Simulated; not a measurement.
# CoPd: equation of state with LDA

The system is CoPd.

```
Pd Co
1.0
     1.34593    0.77707    4.29392
    -1.34593    0.77707    4.29392
     0.00000   -1.55415    4.29392
Pd Co
1 1
Direct
  0.50000 0.50000 0.50000
  0.00000 0.00000 0.00000
```

The cell comes from a database or a generator and needn't be the stable form of this composition.

```yaml
Program: an electronic-structure code
Task: equation of state
Functional: LDA
Potentials_or_basis: all-electron LAPW, scalar-relativistic
Basis_error_allowed: 0.001 eV/atom
k_mesh: 11 × 11 × 11
Occupations: fermi-dirac, width 0.05 eV
Spin: collinear spin, ferromagnetic start
Starting_moments: "[0.0, 2.0] μB"
```

```json
{"Equilibrium volume": "12.37 Å³/atom (rough: see the caveat)", "Bulk modulus at fixed shape and positions": "236 GPa (rough)"}
```

Energy against volume, from the lowest point:
| volume (Å³/atom) | energy (meV/atom) |
| --- | --- |
| 12.665 | 0.00 |
| 12.934 | 12.36 |
| 13.203 | 31.29 |
| 13.473 | 56.00 |
| 13.742 | 85.77 |
| 14.012 | 119.95 |
| 14.281 | 157.97 |

All runs of the series together: 6.1 min on 2 threads of AMD EPYC 7R43 64-Core Processor (Zen 3), on a shared host.

Caveat: the minimum lies near or beyond the end of the volumes run; the cell was scaled at fixed shape and fractional positions, which overstates the stiffness of a crystal with free parameters, most of all of layers and chains.
